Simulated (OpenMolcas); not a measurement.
# Au⁶⁺ among point charges: CASSCF and CASPT2 levels and susceptibility, part 2 of 2

Aim: the splitting of the states of Au⁶⁺ in the field of 6 point charges, its lowest levels with spin-orbit coupling and its magnetic susceptibility.

OpenMolcas 26.06; ANO-RCC-VDZP, DKH2, active space 5 electrons in 5 orbitals (5d), orbitals: per spin and parity. Surroundings: 6 point charges of -1.5 e arranged as a trigonal prism (D3h), 2.1 Å from the ion, with a polar angle of 56.0° against the regular 49.1°.

## 7. CASPT2: IPEA 0.25, imaginary shift 0.1 (closed shells correlated: 4f 5s 5p)

The input, a.inp:

```
>>> COPY JOB001 $Project.JobIph
&CASPT2
Multistate=1 1
Frozen=23
IPEA=0.25
Imaginary=0.1
MaxIter=60
WThr=0.0 0.3 0.05
PrWF=0.5
NoMix
>>> COPY JOB002 $Project.JobIph
&CASPT2
Multistate=24 1 2 3 4 5 6 7 8 9 10 11 12 13 14 15 16 17 18 19 20 21 22
23 24
NoMult
Frozen=23
IPEA=0.25
Imaginary=0.1
MaxIter=60
WThr=0.0 0.3 0.05
PrWF=0.5
NoMix
>>> COPY JOB003 $Project.JobIph
&CASPT2
Multistate=75 1 2 3 4 5 6 7 8 9 10 11 12 13 14 15 16 17 18 19 20 21 22
23 24 25 26 27 28 29 30 31 32 33 34 35 36 37 38 39 40 41 42 43 44 45 46
47 48 49 50 51 52 53 54 55 56 57 58 59 60 61 62 63 64 65 66 67 68 69 70
71 72 73 74 75
NoMult
Frozen=23
IPEA=0.25
Imaginary=0.1
MaxIter=60
WThr=0.0 0.3 0.05
PrWF=0.5
NoMix
```

Standard output:

```text
Orbital specifications:
      -----------------------

      Symmetry species                           1
                                                 a
      Frozen orbitals                           23
      Inactive orbitals                         11
      Active orbitals                            5
      Secondary orbitals                        20
      Deleted orbitals                           0
      Number of basis functions                 59
Type of calculation                        SS-CASPT2
      Fock operator                              state-specific
      IPEA shift                                 0.25
      Real shift                                 0.00
      Imaginary shift                            0.10
      The input orbitals will be transformed to quasi-canonical
Reference energy:      -18998.5520981145
      E2 (Non-variational):      -0.1815364059
      Shift correction:          -0.0000549772
      E2 (Variational):          -0.1815913831
      Total energy:          -18998.7336894977
      Residual norm:              0.0000006015
      Reference weight:           0.97057
      Contributions to the CASPT2 correlation energy
      Active & Virtual Only:         -0.0314462117
      One Inactive Excited:          -0.0878155993
      Two Inactive Excited:          -0.0622745949
::    CASPT2 Root  1     Total energy: -18998.73368950
Orbital specifications:
      -----------------------

      Symmetry species                           1
                                                 a
      Frozen orbitals                           23
      Inactive orbitals                         11
      Active orbitals                            5
      Secondary orbitals                        20
      Deleted orbitals                           0
      Number of basis functions                 59
Type of calculation                        SS-CASPT2
      Fock operator                              state-specific
      IPEA shift                                 0.25
      Real shift                                 0.00
      Imaginary shift                            0.10
      The input orbitals will be transformed to quasi-canonical
Reference energy:      -18998.4086580968
      E2 (Non-variational):      -0.1884457604
      Shift correction:          -0.0000616196
      E2 (Variational):          -0.1885073801
      Total energy:          -18998.5971654769
      Residual norm:              0.0000002808
      Reference weight:           0.96897
      Contributions to the CASPT2 correlation energy
      Active & Virtual Only:         -0.0337084682
      One Inactive Excited:          -0.0911343790
      Two Inactive Excited:          -0.0636029132
Reference energy:      -18998.4086580958
      E2 (Non-variational):      -0.1884456772
      Shift correction:          -0.0000616188
      E2 (Variational):          -0.1885072960
      Total energy:          -18998.5971653918
      Residual norm:              0.0000002808
      Reference weight:           0.96898
      Contributions to the CASPT2 correlation energy
      Active & Virtual Only:         -0.0337084772
      One Inactive Excited:          -0.0911342832
      Two Inactive Excited:          -0.0636029168
::    CASPT2 Root  1     Total energy: -18998.59716548
::    CASPT2 Root  2     Total energy: -18998.59716539
::    CASPT2 Root  3     Total energy: -18998.59495118
::    CASPT2 Root  4     Total energy: -18998.59493031
::    CASPT2 Root  5     Total energy: -18998.59496368
::    CASPT2 Root  6     Total energy: -18998.59512234
::    CASPT2 Root  7     Total energy: -18998.59433922
::    CASPT2 Root  8     Total energy: -18998.59458383
::    CASPT2 Root  9     Total energy: -18998.59454420
::    CASPT2 Root 10     Total energy: -18998.57676664
::    CASPT2 Root 11     Total energy: -18998.57306868
::    CASPT2 Root 12     Total energy: -18998.57306863
::    CASPT2 Root 13     Total energy: -18998.56843597
::    CASPT2 Root 14     Total energy: -18998.56838903
::    CASPT2 Root 15     Total energy: -18998.56763487
::    CASPT2 Root 16     Total energy: -18998.56704186
::    CASPT2 Root 17     Total energy: -18998.56704194
::    CASPT2 Root 18     Total energy: -18998.50659452
::    CASPT2 Root 19     Total energy: -18998.50658508
::    CASPT2 Root 20     Total energy: -18998.50639857
::    CASPT2 Root 21     Total energy: -18998.50592581
::    CASPT2 Root 22     Total energy: -18998.50592591
::    CASPT2 Root 23     Total energy: -18998.50620934
::    CASPT2 Root 24     Total energy: -18998.50629325
Orbital specifications:
      -----------------------

      Symmetry species                           1
                                                 a
      Frozen orbitals                           23
      Inactive orbitals                         11
      Active orbitals                            5
      Secondary orbitals                        20
      Deleted orbitals                           0
      Number of basis functions                 59
Type of calculation                        SS-CASPT2
      Fock operator                              state-specific
      IPEA shift                                 0.25
      Real shift                                 0.00
      Imaginary shift                            0.10
      The input orbitals will be transformed to quasi-canonical
Reference energy:      -18998.3442875289
      E2 (Non-variational):      -0.1884668465
      Shift correction:          -0.0000589598
      E2 (Variational):          -0.1885258063
      Total energy:          -18998.5328133352
      Residual norm:              0.0000001388
      Reference weight:           0.96908
      Contributions to the CASPT2 correlation energy
      Active & Virtual Only:         -0.0310937990
      One Inactive Excited:          -0.0978671973
      Two Inactive Excited:          -0.0595058503
Reference energy:      -18998.3442875289
      E2 (Non-variational):      -0.1884668674
      Shift correction:          -0.0000589598
      E2 (Variational):          -0.1885258271
      Total energy:          -18998.5328133560
      Residual norm:              0.0000001388
      Reference weight:           0.96908
      Contributions to the CASPT2 correlation energy
      Active & Virtual Only:         -0.0310938021
      One Inactive Excited:          -0.0978672149
      Two Inactive Excited:          -0.0595058504
::    CASPT2 Root  1     Total energy: -18998.53281334
::    CASPT2 Root  2     Total energy: -18998.53281336
::    CASPT2 Root  3     Total energy: -18998.53193337
::    CASPT2 Root  4     Total energy: -18998.53189689
::    CASPT2 Root  5     Total energy: -18998.53133757
::    CASPT2 Root  6     Total energy: -18998.53131625
::    CASPT2 Root  7     Total energy: -18998.53105080
::    CASPT2 Root  8     Total energy: -18998.53103968
::    CASPT2 Root  9     Total energy: -18998.53039737
::    CASPT2 Root 10     Total energy: -18998.53038923
::    CASPT2 Root 11     Total energy: -18998.52970650
::    CASPT2 Root 12     Total energy: -18998.53125513
::    CASPT2 Root 13     Total energy: -18998.53106528
::    CASPT2 Root 14     Total energy: -18998.51707344
::    CASPT2 Root 15     Total energy: -18998.51707344
::    CASPT2 Root 16     Total energy: -18998.51466779
::    CASPT2 Root 17     Total energy: -18998.51466610
::    CASPT2 Root 18     Total energy: -18998.51318332
::    CASPT2 Root 19     Total energy: -18998.50655493
::    CASPT2 Root 20     Total energy: -18998.50651211
::    CASPT2 Root 21     Total energy: -18998.50643558
::    CASPT2 Root 22     Total energy: -18998.50512822
::    CASPT2 Root 23     Total energy: -18998.50522884
::    CASPT2 Root 24     Total energy: -18998.50209310
::    CASPT2 Root 25     Total energy: -18998.50209293
::    CASPT2 Root 26     Total energy: -18998.49161777
::    CASPT2 Root 27     Total energy: -18998.49162210
::    CASPT2 Root 28     Total energy: -18998.48917929
::    CASPT2 Root 29     Total energy: -18998.48843796
::    CASPT2 Root 30     Total energy: -18998.48843292
```

This run took 23 s in all on 1 thread, shared host.

SS-CASPT2: lowest energy less the reference's lowest, -0.1816 hartree; reference weights 0.963 to 0.971.

Spin-free states, with their symmetry labels:

```csv
state,degeneracy,E (cm-1),free-ion L (%)
6A1,1,0,S (100)
4E,2,29964,G (92)
4E,2,30429,G (100)
4E,2,30452,G (100)
4A2,1,30530,G (100)
4A1,1,30539,G (100)
4A1,1,30584,G (100)
4A2,1,34441,P (100)
4E,2,35252,P (82)
4E,2,36274,D (99)
4A1,1,36445,D (100)
4E,2,36575,D (89)
2E,2,44087,I (96)
2E,2,44284,I (95)
2A1,1,44411,I (97)
2A2,1,44416,I (97)
doublet,2,44450,I (100)
2E,2,44475,I (98)
2E,2,44618,I (100)
2A1,1,44769,I (100)
2E,2,47542,D (67)
2E,2,48070,D (84)
2A1,1,48396,D (100)
4A2,1,49842,F (100)
```

With spin-orbit coupling:

| E (cm-1) | Degeneracy | Label | 2S+1 | g |
| --- | --- | --- | --- | --- |
| 0 | 2 | E1/2 | 6 | 1.87 5.63 5.63 |
| 130 | 2 | E3/2 | 6 | 0.00 0.00 5.66 |
| 160 | 2 | E1/2 | 6 | 0.00 0.00 9.42 |
| 19570 | 2 | E1/2 | 4 | 0.90 3.17 3.17 |
| 20430 | 2 | E1/2 | 4 | 0.00 0.00 5.35 |
| 20980 | 2 | E3/2 | 4 | 0.00 0.00 3.17 |
| 29060 | 2 | E1/2 | 4 | 1.38 4.34 4.34 |
| 29280 | 2 | E3/2 | 4 | 0.00 0.00 3.65 |
| 29650 | 2 | E1/2 | 4 | 0.46 0.46 7.50 |
| 29680 | 2 | E1/2 | 4 | 0.46 0.46 5.40 |
| 29790 | 2 | E1/2 | 4 | 1.79 2.77 2.77 |
| 30320 | 2 | E3/2 | 4 | 0.00 0.00 4.03 |
| 31460 | 2 | E1/2 | 4 | 0.25 0.25 8.23 |
| 31470 | 2 | E1/2 | 4 | 0.25 0.25 5.87 |
| 31470 | 2 | E3/2 | 4 | 0.00 0.00 10.61 |
| 31630 | 2 | E3/2 | 4 | 0.00 0.00 3.53 |
| 31740 | 2 | E1/2 | 4 | 0.00 0.00 13.26 |
| 31840 | 2 | E1/2 | 4 | 1.07 6.11 6.11 |
| 32400 | 2 | E3/2 | 4 | 0.00 0.00 2.86 |
| 32830 | 2 | E1/2 | 4 | 0.00 0.00 5.37 |
| 32830 | 2 | E1/2 | 4 | 0.96 3.92 3.92 |
| 33090 | 2 | E1/2 | 4 | 0.88 3.94 3.94 |
| 33410 | 2 | E3/2 | 4 | 0.00 0.00 3.68 |
| 33530 | 2 | E3/2 | 4 | 0.00 0.00 10.72 |

Powder χT (cm³ K/mol): 2.13 at 2 K, 2.19 at 5 K, 2.29 at 10 K, 2.48 at 20 K, 3.02 at 50 K, 3.53 at 100 K, 3.71 at 150 K, 3.78 at 200 K, 3.82 at 250 K, 3.84 at 300 K.

## 8. The methods side by side

A. CASSCF
B. SS-CASPT2, IPEA 0.25, imaginary shift 0.1 (closed shells correlated: 4f 5s 5p)

```csv
method,ground state,first gap with spin-orbit (cm-1),χT at 300 K
A,6A1,74.5,3.95
B,6A1,126.9,3.84
```

## 9. Results

What follows sums up all 2 parts.

| quantity | value |
| --- | --- |
| method | SS-CASPT2, IPEA 0.25, imaginary shift 0.1 (closed shells correlated: 4f 5s 5p) |
| spin-free ground state | 6A1, 1-fold in its orbital part |
| lowest level | 2-fold E1/2, g = 1.87, 5.63, 5.63 |
| next level | 126.9 cm⁻¹ |
| χT at 300 K | 3.84 cm³ K/mol |
| effective moment at 300 K | 5.54 μB |

Cost by method:

```csv
method,time of its own steps,time with the reference
A. CASSCF,29 s,29 s
"B. SS-CASPT2, IPEA 0.25, imaginary shift 0.1, +4f 5s 5p",23 s,51 s
```

Times are of one thread on a shared host.

**Reading.** The spin-free ground state (6A1) comes to 100 % from free-ion S terms and keeps the highest spin of the shell. χT at 300 K is 3.84, against 4.39 cm³ K/mol for the spin alone, so spin-orbit coupling lowers it. An active space of the d shell alone favours high spin; real ions in strong fields can be low spin. CASPT2 does not keep the components of a term degenerate, and the means are used. The field of point charges can differ much from that of real complexes. With metal d orbitals alone active, the gaps between spin states are rough; where two lie within a few thousand cm-1, their order is open. Point charges carry no covalency, so the field is a model and not that of real ligands.
